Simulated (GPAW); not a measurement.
Set up this calculation in GPAW 26.7.0, as an ASE script.

```
Task                : band structure
Functional          : LDA
Potentials or basis : the program's PAW data sets (release 1.2.1) made for this functional
Cutoff              : 600 eV
Basis               : pw
k mesh              : 9 × 9 × 5
Occupations         : fermi-dirac, width 0.05 eV
Spin                : no spin polarisation
Maxiter             : 150
Band path           : GMKGALHA,LM,KH
Band points         : 100
```

The system is MoPd.

```
Pd Mo
1.0
     2.79390    0.00000    0.00000
    -1.39695    2.41958    0.00000
     0.00000    0.00000    4.56637
Pd Mo
1 1
Cartesian
  0.0000 1.6131 0.0000
  1.3969 0.8065 2.2832
```

The cell comes from a database or a generator and needn't be the stable form of this composition.

The input as run:

run.py

```python
from ase import Atoms
from ase.dft.bandgap import bandgap
from ase.io import write
from ase.units import GPa
from gpaw import GPAW, PW

atoms = Atoms(['Pd', 'Mo'],
              cell=[[2.7938960766, 0.0, 0.0],
                    [-1.3969480383, 2.4195849779, 0.0],
                    [0.0, 0.0, 4.566371]],
              scaled_positions=[[0.3333333333, 0.6666666667, 0.0],
                                [0.6666666667, 0.3333333333, 0.5]],
              pbc=True)

calc = GPAW(mode=PW(600),
            xc='LDA',
            kpts={'size': (9, 9, 5), 'gamma': True},
            occupations={'name': 'fermi-dirac', 'width': 0.05},
            nbands=28,
            convergence={'density': 1e-05, 'energy': 1e-05},
            maxiter=150,
            txt='gpaw.txt')
atoms.calc = calc
energy = atoms.get_potential_energy()
forces = atoms.get_forces()
stress = atoms.get_stress()
calc.write('gs.gpw')
write('result.traj', atoms)
print(f'Energy: {energy:.6f} eV')
print('Forces (eV/A):')
print(forces.round(4))
print('Stress (GPa):', (stress / GPa).round(3))
print('Fermi level:', round(calc.get_fermi_level(), 4), 'eV')
print(f'Gap: {bandgap(calc)[0]:.4f} eV, direct: {bandgap(calc, direct=True)[0]:.4f} eV')

path = atoms.cell.bandpath('GMKGALHA,LM,KH', npoints=100, eps=1e-4)
bs_calc = calc.fixed_density(kpts=path, symmetry='off', nbands=40,
                             convergence={'bands': 'CBM+6.0', 'eigenstates': 1e-6}, txt='bands.txt')
bs = bs_calc.band_structure()
bs.write('bs.json')
print(f'Gap on the path: {bandgap(bs_calc)[0]:.4f} eV')
```

Potentials or basis: the program's PAW data sets (release 1.2.1) made for this functional, pw.

Run with:

```bash
$ OMP_NUM_THREADS=1 python run.py
```

Results of the run:

| Property | Result |
| --- | --- |
| Pressure | -15.8 GPa |
| Band gap along the path | none (metal or under the smearing width) |

Wall time 53 s on 1 thread of Arm Neoverse V1 (shared host), peak memory 0.27 GiB.
